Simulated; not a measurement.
# H₂Br+ (singlet): CAM-B3LYP, wB97M-V over a scan of the distance Br1–H2, 6-31G

Aim: run H₂Br+ (singlet) with these functionals over a scan of the distance Br1–H2, and hold them against the top wave-function level at the same points.

The runs use an electronic-structure code, Gaussian basis; 6-31G, all electrons in the functionals.

Plan: CAM-B3LYP, wB97M-V, at 1.148 Å; 1.282 Å; 1.447 Å; 1.559 Å; 1.780 Å; 2.039 Å; 2.372 Å; 2.629 Å; 3.207 Å; 3.930 Å; 4.816 Å.

24 further runs of the same task are left out: 21 that didn't finish, 3 set aside as unsound or not needed. Runs told in other sessions of the task aren't counted.

**1. What is computed**

The geometry derives from a PBE0/def2-TZVP stationary point (not a proven minimum). One bond is set to the value named and the two fragments are kept rigid. No spin-orbit coupling is included. The filled d shell of Br may be among the frozen orbitals whatever the setting's name suggests.

3 atoms, charge 1, spin multiplicity 1.

Atoms are counted from 1 here; the program's logs count them from 0.

Bond lengths: Br1–H2 1.447 Å, Br1–H3 1.447 Å. Angles: H2–Br1–H3 92.5°.

As a file:

```
atom   x (Å)    y (Å)    z (Å)
 Br1  0.0000  -0.0246   0.0000
  H2  0.0000   0.9758  -1.0458
  H3  0.0000   0.9758   1.0458
```

No dispersion term is added; wB97M-V holds VV10 nonlocal correlation.

The geometry shown and the zero of energy belong to the point 1.447 Å. The yardstick, FCI, and other wave-function levels (R restricted, U unrestricted, valence and pair active spaces) come from earlier runs.

**2. CAM-B3LYP, 1.148 Å**

in.yaml reads:

```yaml
crystal:
  periodic: [false, false, false]
  atoms:
    - {symbol: Br, position_ang: [0.000000, -0.022072, -0.002661]}
    - {symbol: H, position_ang: [0.000000, 0.771451, -0.832254]}
    - {symbol: H, position_ang: [0.000000, 0.978303, 1.043186]}
basis:
  gaussian: {orbitals: 6-31G}
total_charge: 1
hamiltonian: {xc: {name: CAM-B3LYP}}
```

Command:

```sh
$ dft run in.yaml --threads 1 --pin off --events-out ev --progress --plain --max-ram 2393MiB
```

The program printed, cut to the lines that bear on the results:

```text
Functional definition: CAM-B3LYP
  name "CAM-B3LYP"
  cite "Yanai, Tew & Handy, Chem. Phys. Lett. 393, 51 (2004) doi:10.1016/j.cplett.2004.06.011"
  cite "Iikura, Tsuneda, Yanai & Hirao, J. Chem. Phys. 115, 3540 (2001) doi:10.1063/1.1383587"
  cite "Becke, Phys. Rev. A 38, 3098 (1988) doi:10.1103/PhysRevA.38.3098"
  cite "Lee, Yang & Parr, Phys. Rev. B 37, 785 (1988) doi:10.1103/PhysRevB.37.785"
  cite "Vosko, Wilk & Nusair, Can. J. Phys. 58, 1200 (1980) doi:10.1139/p80-159"
[...]
  # Exact exchange under (alpha + beta erf(omega r))/r, Becke's under what is left of 1/r.
[...]
323 factors; integrals over basis functions are off by at most 5.9e-4 eV
94 factors; integrals over basis functions are off by at most 5.2e-5 eV
[...]
mean field -70059.46327571 eV, -2574.6377873726 hartree, gradient 6.8e-5 eV, S^2 0.000000; 0 other end points of the search recorded, 0 dependent functions left out
reference -70059.46334597 eV, -2574.6377899545 hartree; 18, 18 occupied and 15, 15 virtual orbitals, 323 factors
Total energy: -70059.46334597 eV, -2574.6377899545 hartree
```

It took 0.45 s on 1 thread of AMD EPYC 9B14, shared host.

**3. CAM-B3LYP, 1.282 Å**

in.yaml reads:

```yaml
crystal:
  periodic: [false, false, false]
  atoms:
    - {symbol: Br, position_ang: [0.000000, -0.023212, -0.001469]}
    - {symbol: H, position_ang: [0.000000, 0.862936, -0.927896]}
    - {symbol: H, position_ang: [0.000000, 0.977163, 1.044378]}
basis:
  gaussian: {orbitals: 6-31G}
total_charge: 1
hamiltonian: {xc: {name: CAM-B3LYP}}
```

Launched as before.

The program printed, cut to the lines that bear on the results:

```text
Functional definition: CAM-B3LYP
  name "CAM-B3LYP"
  cite "Yanai, Tew & Handy, Chem. Phys. Lett. 393, 51 (2004) doi:10.1016/j.cplett.2004.06.011"
  cite "Iikura, Tsuneda, Yanai & Hirao, J. Chem. Phys. 115, 3540 (2001) doi:10.1063/1.1383587"
  cite "Becke, Phys. Rev. A 38, 3098 (1988) doi:10.1103/PhysRevA.38.3098"
  cite "Lee, Yang & Parr, Phys. Rev. B 37, 785 (1988) doi:10.1103/PhysRevB.37.785"
[...]
323 factors; integrals over basis functions are off by at most 6.6e-4 eV
94 factors; integrals over basis functions are off by at most 5.5e-5 eV
[...]
mean field -70060.86201786 eV, -2574.6891901984 hartree, gradient 7.8e-5 eV, S^2 0.000000; 0 other end points of the search recorded, 0 dependent functions left out
reference -70060.86208783 eV, -2574.6891927698 hartree; 18, 18 occupied and 15, 15 virtual orbitals, 323 factors
Total energy: -70060.86208783 eV, -2574.6891927698 hartree
```

It took 0.45 s on 1 thread of AMD EPYC 9B14, shared host.

**4. CAM-B3LYP, 1.447 Å**

in.yaml reads:

```yaml
crystal:
  periodic: [false, false, false]
  atoms:
    - {symbol: Br, position_ang: [0.000000, -0.024617, 0.000000]}
    - {symbol: H, position_ang: [0.000000, 0.975758, -1.045847]}
    - {symbol: H, position_ang: [0.000000, 0.975758, 1.045847]}
basis:
  gaussian: {orbitals: 6-31G}
total_charge: 1
hamiltonian: {xc: {name: CAM-B3LYP}}
```

Launched as before.

The program printed, cut to the lines that bear on the results:

```text
Functional definition: CAM-B3LYP
  name "CAM-B3LYP"
  cite "Yanai, Tew & Handy, Chem. Phys. Lett. 393, 51 (2004) doi:10.1016/j.cplett.2004.06.011"
  cite "Iikura, Tsuneda, Yanai & Hirao, J. Chem. Phys. 115, 3540 (2001) doi:10.1063/1.1383587"
  cite "Becke, Phys. Rev. A 38, 3098 (1988) doi:10.1103/PhysRevA.38.3098"
  cite "Lee, Yang & Parr, Phys. Rev. B 37, 785 (1988) doi:10.1103/PhysRevB.37.785"
[...]
323 factors; integrals over basis functions are off by at most 7.2e-4 eV
95 factors; integrals over basis functions are off by at most 5.7e-5 eV
[...]
mean field -70061.33113903 eV, -2574.7064300833 hartree, gradient 8.0e-6 eV, S^2 0.000000; 0 other end points of the search recorded, 0 dependent functions left out
reference -70061.33121072 eV, -2574.7064327179 hartree; 18, 18 occupied and 15, 15 virtual orbitals, 323 factors
Total energy: -70061.33121072 eV, -2574.7064327179 hartree
```

Run time: 0.45 s. Hardware: 1 thread of AMD EPYC 9B14, shared host.

**5. CAM-B3LYP, 1.559 Å**

in.yaml reads:

```yaml
crystal:
  periodic: [false, false, false]
  atoms:
    - {symbol: Br, position_ang: [0.000000, -0.025568, 0.000994]}
    - {symbol: H, position_ang: [0.000000, 1.052048, -1.125605]}
    - {symbol: H, position_ang: [0.000000, 0.974807, 1.046841]}
basis:
  gaussian: {orbitals: 6-31G}
total_charge: 1
hamiltonian: {xc: {name: CAM-B3LYP}}
```

Launched as before.

The program printed, cut to the lines that bear on the results:

```text
Functional definition: CAM-B3LYP
  name "CAM-B3LYP"
  cite "Yanai, Tew & Handy, Chem. Phys. Lett. 393, 51 (2004) doi:10.1016/j.cplett.2004.06.011"
  cite "Iikura, Tsuneda, Yanai & Hirao, J. Chem. Phys. 115, 3540 (2001) doi:10.1063/1.1383587"
  cite "Becke, Phys. Rev. A 38, 3098 (1988) doi:10.1103/PhysRevA.38.3098"
  cite "Lee, Yang & Parr, Phys. Rev. B 37, 785 (1988) doi:10.1103/PhysRevB.37.785"
[...]
323 factors; integrals over basis functions are off by at most 7.4e-4 eV
95 factors; integrals over basis functions are off by at most 5.7e-5 eV
[...]
mean field -70061.25124340 eV, -2574.7034939731 hartree, gradient 1.2e-5 eV, S^2 0.000000; 0 other end points of the search recorded, 0 dependent functions left out
reference -70061.25131607 eV, -2574.7034966436 hartree; 18, 18 occupied and 15, 15 virtual orbitals, 323 factors
Total energy: -70061.25131607 eV, -2574.7034966436 hartree
```

Wall time 0.45 s (1 thread of AMD EPYC 9B14, shared host).

From 1.447 Å: +7.7 kJ/mol.

**6. CAM-B3LYP, 1.780 Å**

in.yaml reads:

```yaml
crystal:
  periodic: [false, false, false]
  atoms:
    - {symbol: Br, position_ang: [0.000000, -0.027447, 0.002959]}
    - {symbol: H, position_ang: [0.000000, 1.202929, -1.283344]}
    - {symbol: H, position_ang: [0.000000, 0.972928, 1.048806]}
basis:
  gaussian: {orbitals: 6-31G}
total_charge: 1
hamiltonian: {xc: {name: CAM-B3LYP}}
```

The command is unchanged.

The program printed, cut to the lines that bear on the results:

```text
Functional definition: CAM-B3LYP
  name "CAM-B3LYP"
  cite "Yanai, Tew & Handy, Chem. Phys. Lett. 393, 51 (2004) doi:10.1016/j.cplett.2004.06.011"
  cite "Iikura, Tsuneda, Yanai & Hirao, J. Chem. Phys. 115, 3540 (2001) doi:10.1063/1.1383587"
  cite "Becke, Phys. Rev. A 38, 3098 (1988) doi:10.1103/PhysRevA.38.3098"
  cite "Lee, Yang & Parr, Phys. Rev. B 37, 785 (1988) doi:10.1103/PhysRevB.37.785"
[...]
326 factors; integrals over basis functions are off by at most 7.5e-4 eV
95 factors; integrals over basis functions are off by at most 5.8e-5 eV
[...]
mean field -70060.70774969 eV, -2574.6835209479 hartree, gradient 1.3e-5 eV, S^2 0.000000; 0 other end points of the search recorded, 0 dependent functions left out
reference -70060.70782328 eV, -2574.6835236521 hartree; 18, 18 occupied and 15, 15 virtual orbitals, 326 factors
Total energy: -70060.70782328 eV, -2574.6835236521 hartree
```

Run time: 0.45 s. Hardware: 1 thread of AMD EPYC 9B14, shared host.

From 1.447 Å: +60.1 kJ/mol.

**7. CAM-B3LYP, 2.039 Å**

in.yaml reads:

```yaml
crystal:
  periodic: [false, false, false]
  atoms:
    - {symbol: Br, position_ang: [0.000000, -0.029650, 0.005261]}
    - {symbol: H, position_ang: [0.000000, 1.379753, -1.468206]}
    - {symbol: H, position_ang: [0.000000, 0.970725, 1.051108]}
basis:
  gaussian: {orbitals: 6-31G}
total_charge: 1
magnetization: {spin_polarized: true, initial_magnetization: 0}
hamiltonian: {xc: {name: CAM-B3LYP}}
```

The command is unchanged.

The program printed, cut to the lines that bear on the results:

```text
Functional definition: CAM-B3LYP
  name "CAM-B3LYP"
  cite "Yanai, Tew & Handy, Chem. Phys. Lett. 393, 51 (2004) doi:10.1016/j.cplett.2004.06.011"
  cite "Iikura, Tsuneda, Yanai & Hirao, J. Chem. Phys. 115, 3540 (2001) doi:10.1063/1.1383587"
  cite "Becke, Phys. Rev. A 38, 3098 (1988) doi:10.1103/PhysRevA.38.3098"
  cite "Lee, Yang & Parr, Phys. Rev. B 37, 785 (1988) doi:10.1103/PhysRevB.37.785"
[...]
327 factors; integrals over basis functions are off by at most 7.5e-4 eV
95 factors; integrals over basis functions are off by at most 5.9e-5 eV
[...]
mean field -70059.89580818 eV, -2574.6536826475 hartree, gradient 1.8e-5 eV, S^2 0.000000; 1 other end points of the search recorded, 0 dependent functions left out
reference -70059.89588274 eV, -2574.6536853876 hartree; 18, 18 occupied and 15, 15 virtual orbitals, 327 factors
Total energy: -70059.89588274 eV, -2574.6536853876 hartree
```

Wall time 0.93 s (1 thread of AMD EPYC 9B14, shared host).

From the report: ⟨S²⟩ of the determinant 0.000 (pure singlet: 0.00).

From 1.447 Å: +138.5 kJ/mol.

**8. CAM-B3LYP, 2.372 Å**

in.yaml reads:

```yaml
crystal:
  periodic: [false, false, false]
  atoms:
    - {symbol: Br, position_ang: [0.000000, -0.032482, 0.008222]}
    - {symbol: H, position_ang: [0.000000, 1.607098, -1.705885]}
    - {symbol: H, position_ang: [0.000000, 0.967893, 1.054069]}
basis:
  gaussian: {orbitals: 6-31G}
total_charge: 1
magnetization: {spin_polarized: true, initial_magnetization: 0}
hamiltonian: {xc: {name: CAM-B3LYP}}
```

The command is unchanged.

The program printed, cut to the lines that bear on the results:

```text
Functional definition: CAM-B3LYP
  name "CAM-B3LYP"
  cite "Yanai, Tew & Handy, Chem. Phys. Lett. 393, 51 (2004) doi:10.1016/j.cplett.2004.06.011"
  cite "Iikura, Tsuneda, Yanai & Hirao, J. Chem. Phys. 115, 3540 (2001) doi:10.1063/1.1383587"
  cite "Becke, Phys. Rev. A 38, 3098 (1988) doi:10.1103/PhysRevA.38.3098"
  cite "Lee, Yang & Parr, Phys. Rev. B 37, 785 (1988) doi:10.1103/PhysRevB.37.785"
[...]
327 factors; integrals over basis functions are off by at most 7.6e-4 eV
95 factors; integrals over basis functions are off by at most 6.0e-5 eV
[...]
mean field -70059.01278243 eV, -2574.6212320498 hartree, gradient 1.5e-5 eV, S^2 0.236416; 2 other end points of the search recorded, 0 dependent functions left out
reference -70059.01285809 eV, -2574.6212348304 hartree; 18, 18 occupied and 15, 15 virtual orbitals, 327 factors
Total energy: -70059.01285809 eV, -2574.6212348304 hartree
```

It took 1.2 s on 1 thread of AMD EPYC 9B14, shared host.

From the report: ⟨S²⟩ of the determinant 0.236 (pure singlet: 0.00).

From 1.447 Å: +223.7 kJ/mol.

**9. CAM-B3LYP, 2.629 Å**

in.yaml reads:

```yaml
crystal:
  periodic: [false, false, false]
  atoms:
    - {symbol: Br, position_ang: [0.000000, -0.034668, 0.010507]}
    - {symbol: H, position_ang: [0.000000, 1.782556, -1.889318]}
    - {symbol: H, position_ang: [0.000000, 0.965707, 1.056354]}
basis:
  gaussian: {orbitals: 6-31G}
total_charge: 1
magnetization: {spin_polarized: true, initial_magnetization: 0}
hamiltonian: {xc: {name: CAM-B3LYP}}
```

The command is unchanged.

The program printed, cut to the lines that bear on the results:

```text
Functional definition: CAM-B3LYP
  name "CAM-B3LYP"
  cite "Yanai, Tew & Handy, Chem. Phys. Lett. 393, 51 (2004) doi:10.1016/j.cplett.2004.06.011"
  cite "Iikura, Tsuneda, Yanai & Hirao, J. Chem. Phys. 115, 3540 (2001) doi:10.1063/1.1383587"
  cite "Becke, Phys. Rev. A 38, 3098 (1988) doi:10.1103/PhysRevA.38.3098"
  cite "Lee, Yang & Parr, Phys. Rev. B 37, 785 (1988) doi:10.1103/PhysRevB.37.785"
[...]
326 factors; integrals over basis functions are off by at most 7.6e-4 eV
95 factors; integrals over basis functions are off by at most 6.1e-5 eV
[...]
mean field -70058.59633547 eV, -2574.6059279064 hartree, gradient 1.1e-5 eV, S^2 0.435350; 3 other end points of the search recorded, 0 dependent functions left out
reference -70058.59641387 eV, -2574.6059307873 hartree; 18, 18 occupied and 15, 15 virtual orbitals, 326 factors
Total energy: -70058.59641387 eV, -2574.6059307873 hartree
```

Run time: 1.5 s. Hardware: 1 thread of AMD EPYC 9B14, shared host.

From the report: ⟨S²⟩ of the determinant 0.435 (pure singlet: 0.00).

From 1.447 Å: +263.9 kJ/mol.

**10. CAM-B3LYP, 3.207 Å**

in.yaml reads:

```yaml
crystal:
  periodic: [false, false, false]
  atoms:
    - {symbol: Br, position_ang: [0.000000, -0.039583, 0.015647]}
    - {symbol: H, position_ang: [0.000000, 2.177167, -2.301866]}
    - {symbol: H, position_ang: [0.000000, 0.960792, 1.061494]}
basis:
  gaussian: {orbitals: 6-31G}
total_charge: 1
magnetization: {spin_polarized: true, initial_magnetization: 0}
hamiltonian: {xc: {name: CAM-B3LYP}}
```

Launched as before.

The program printed, cut to the lines that bear on the results:

```text
Functional definition: CAM-B3LYP
  name "CAM-B3LYP"
  cite "Yanai, Tew & Handy, Chem. Phys. Lett. 393, 51 (2004) doi:10.1016/j.cplett.2004.06.011"
  cite "Iikura, Tsuneda, Yanai & Hirao, J. Chem. Phys. 115, 3540 (2001) doi:10.1063/1.1383587"
  cite "Becke, Phys. Rev. A 38, 3098 (1988) doi:10.1103/PhysRevA.38.3098"
  cite "Lee, Yang & Parr, Phys. Rev. B 37, 785 (1988) doi:10.1103/PhysRevB.37.785"
[...]
327 factors; integrals over basis functions are off by at most 7.8e-4 eV
95 factors; integrals over basis functions are off by at most 6.4e-5 eV
[...]
mean field -70058.09508616 eV, -2574.5875073341 hartree, gradient 4.0e-6 eV, S^2 0.640442; 4 other end points of the search recorded, 0 dependent functions left out
reference -70058.09517177 eV, -2574.5875104802 hartree; 18, 18 occupied and 15, 15 virtual orbitals, 327 factors
Total energy: -70058.09517177 eV, -2574.5875104802 hartree
```

Wall time 2 s (1 thread of AMD EPYC 9B14, shared host).

From the report: ⟨S²⟩ of the determinant 0.640 (pure singlet: 0.00). The determinant of CAM-B3LYP (⟨S²⟩ 0.64) is far from a pure spin state, so its energy mixes those of several spin states; that is harmless only where they are near-degenerate.

From 1.447 Å: +312.2 kJ/mol.

**11. CAM-B3LYP, 3.930 Å**

in.yaml reads:

```yaml
crystal:
  periodic: [false, false, false]
  atoms:
    - {symbol: Br, position_ang: [0.000000, -0.045732, 0.022075]}
    - {symbol: H, position_ang: [0.000000, 2.670772, -2.817908]}
    - {symbol: H, position_ang: [0.000000, 0.954643, 1.067922]}
basis:
  gaussian: {orbitals: 6-31G}
total_charge: 1
magnetization: {spin_polarized: true, initial_magnetization: 0}
hamiltonian: {xc: {name: CAM-B3LYP}}
```

Same command.

The program printed, cut to the lines that bear on the results:

```text
Functional definition: CAM-B3LYP
  name "CAM-B3LYP"
  cite "Yanai, Tew & Handy, Chem. Phys. Lett. 393, 51 (2004) doi:10.1016/j.cplett.2004.06.011"
  cite "Iikura, Tsuneda, Yanai & Hirao, J. Chem. Phys. 115, 3540 (2001) doi:10.1063/1.1383587"
  cite "Becke, Phys. Rev. A 38, 3098 (1988) doi:10.1103/PhysRevA.38.3098"
  cite "Lee, Yang & Parr, Phys. Rev. B 37, 785 (1988) doi:10.1103/PhysRevB.37.785"
[...]
324 factors; integrals over basis functions are off by at most 7.9e-4 eV
95 factors; integrals over basis functions are off by at most 6.7e-5 eV
[...]
mean field -70057.84709073 eV, -2574.5783936699 hartree, gradient 2.7e-6 eV, S^2 0.712095; 3 other end points of the search recorded, 0 dependent functions left out
reference -70057.84718772 eV, -2574.5783972343 hartree; 18, 18 occupied and 15, 15 virtual orbitals, 324 factors
Total energy: -70057.84718772 eV, -2574.5783972343 hartree
```

Run time: 1.9 s. Hardware: 1 thread of AMD EPYC 9B14, shared host.

From the report: ⟨S²⟩ of the determinant 0.712 (pure singlet: 0.00). The determinant of CAM-B3LYP (⟨S²⟩ 0.71) is far from a pure spin state, so its energy mixes those of several spin states; that is harmless only where they are near-degenerate.

From 1.447 Å: +336.2 kJ/mol.

**12. CAM-B3LYP, 4.816 Å**

in.yaml reads:

```yaml
crystal:
  periodic: [false, false, false]
  atoms:
    - {symbol: Br, position_ang: [0.000000, -0.053268, 0.029953]}
    - {symbol: H, position_ang: [0.000000, 3.275660, -3.450291]}
    - {symbol: H, position_ang: [0.000000, 0.947107, 1.075800]}
basis:
  gaussian: {orbitals: 6-31G}
total_charge: 1
magnetization: {spin_polarized: true, initial_magnetization: 0}
hamiltonian: {xc: {name: CAM-B3LYP}}
```

The command is unchanged.

The program printed, cut to the lines that bear on the results:

```text
Functional definition: CAM-B3LYP
  name "CAM-B3LYP"
  cite "Yanai, Tew & Handy, Chem. Phys. Lett. 393, 51 (2004) doi:10.1016/j.cplett.2004.06.011"
  cite "Iikura, Tsuneda, Yanai & Hirao, J. Chem. Phys. 115, 3540 (2001) doi:10.1063/1.1383587"
  cite "Becke, Phys. Rev. A 38, 3098 (1988) doi:10.1103/PhysRevA.38.3098"
  cite "Lee, Yang & Parr, Phys. Rev. B 37, 785 (1988) doi:10.1103/PhysRevB.37.785"
[...]
323 factors; integrals over basis functions are off by at most 8.0e-4 eV
95 factors; integrals over basis functions are off by at most 7.0e-5 eV
[...]
mean field -70057.76958168 eV, -2574.5755452650 hartree, gradient 2.3e-6 eV, S^2 0.728233; 3 other end points of the search recorded, 0 dependent functions left out
reference -70057.76968453 eV, -2574.5755490446 hartree; 18, 18 occupied and 15, 15 virtual orbitals, 323 factors
Total energy: -70057.76968453 eV, -2574.5755490446 hartree
```

Wall time 1.9 s (1 thread of AMD EPYC 9B14, shared host).

From the report: ⟨S²⟩ of the determinant 0.728 (pure singlet: 0.00). The determinant of CAM-B3LYP (⟨S²⟩ 0.73) is far from a pure spin state, so its energy mixes those of several spin states; that is harmless only where they are near-degenerate.

From 1.447 Å: +343.6 kJ/mol.

**13. wB97M-V, 1.148 Å**

in.yaml reads:

```yaml
crystal:
  periodic: [false, false, false]
  atoms:
    - {symbol: Br, position_ang: [0.000000, -0.022072, -0.002661]}
    - {symbol: H, position_ang: [0.000000, 0.771451, -0.832254]}
    - {symbol: H, position_ang: [0.000000, 0.978303, 1.043186]}
basis:
  gaussian: {orbitals: 6-31G}
total_charge: 1
hamiltonian: {xc: {name: wB97M-V}}
output: {forces: true, orbitals: {seedname: orbitals}}
```

Same command.

The program printed, cut to the lines that bear on the results:

```text
Functional definition: wB97M-V
  name "wB97M-V"
  cite "Mardirossian & Head-Gordon, J. Chem. Phys. 144, 214110 (2016) doi:10.1063/1.4952647"
  cite "Becke, J. Chem. Phys. 107, 8554 (1997) doi:10.1063/1.475007"
  cite "Vydrov & Van Voorhis, J. Chem. Phys. 133, 244103 (2010) doi:10.1063/1.3521275"
  # Of w^i u^j: cxij and so on, Table III.
[...]
  gx(w, u) = 1 - cx + cx01*u + cx10*w
[...]
reference -70052.05045378 eV, -2574.3653711911 hartree; 18, 18 occupied and 15, 15 virtual orbitals, 323 factors
Total energy: -70052.05045378 eV, -2574.3653711911 hartree
Atom 0 at     0.000000    -0.022072    -0.002661 Å, force    -0.000000   -10.572527    11.197227 eV/Å
Atom 1 at     0.000000     0.771451    -0.832254 Å, force     0.000000    10.595103   -11.545402 eV/Å
Atom 2 at     0.000000     0.978303     1.043186 Å, force     0.000000    -0.022576     0.348175 eV/Å
Dipole moment:    -0.000000     0.512131     0.049836 e Å
```

It took 1.4 s on 1 thread of AMD EPYC 9B14, shared host.

**14. wB97M-V, 1.282 Å**

in.yaml reads:

```yaml
crystal:
  periodic: [false, false, false]
  atoms:
    - {symbol: Br, position_ang: [0.000000, -0.023212, -0.001469]}
    - {symbol: H, position_ang: [0.000000, 0.862936, -0.927896]}
    - {symbol: H, position_ang: [0.000000, 0.977163, 1.044378]}
basis:
  gaussian: {orbitals: 6-31G}
total_charge: 1
hamiltonian: {xc: {name: wB97M-V}}
output: {orbitals: {seedname: orbitals}}
```

Same command.

The program printed, cut to the lines that bear on the results:

```text
Functional definition: wB97M-V
  name "wB97M-V"
  cite "Mardirossian & Head-Gordon, J. Chem. Phys. 144, 214110 (2016) doi:10.1063/1.4952647"
  cite "Becke, J. Chem. Phys. 107, 8554 (1997) doi:10.1063/1.475007"
  cite "Vydrov & Van Voorhis, J. Chem. Phys. 133, 244103 (2010) doi:10.1063/1.3521275"
  # Of w^i u^j: cxij and so on, Table III.
[...]
  gx(w, u) = 1 - cx + cx01*u + cx10*w
[...]
323 factors; integrals over basis functions are off by at most 6.6e-4 eV
87 factors; integrals over basis functions are off by at most 1.1e-5 eV
[...]
mean field -70053.43778295 eV, -2574.4163545980 hartree, gradient 1.4e-5 eV, S^2 0.000000; 0 other end points of the search recorded, 0 dependent functions left out
reference -70053.43780737 eV, -2574.4163554952 hartree; 18, 18 occupied and 15, 15 virtual orbitals, 323 factors
Total energy: -70053.43780737 eV, -2574.4163554952 hartree
```

It took 1.2 s on 1 thread of AMD EPYC 9B14, shared host.

(Part 1 of 2 ends here.)
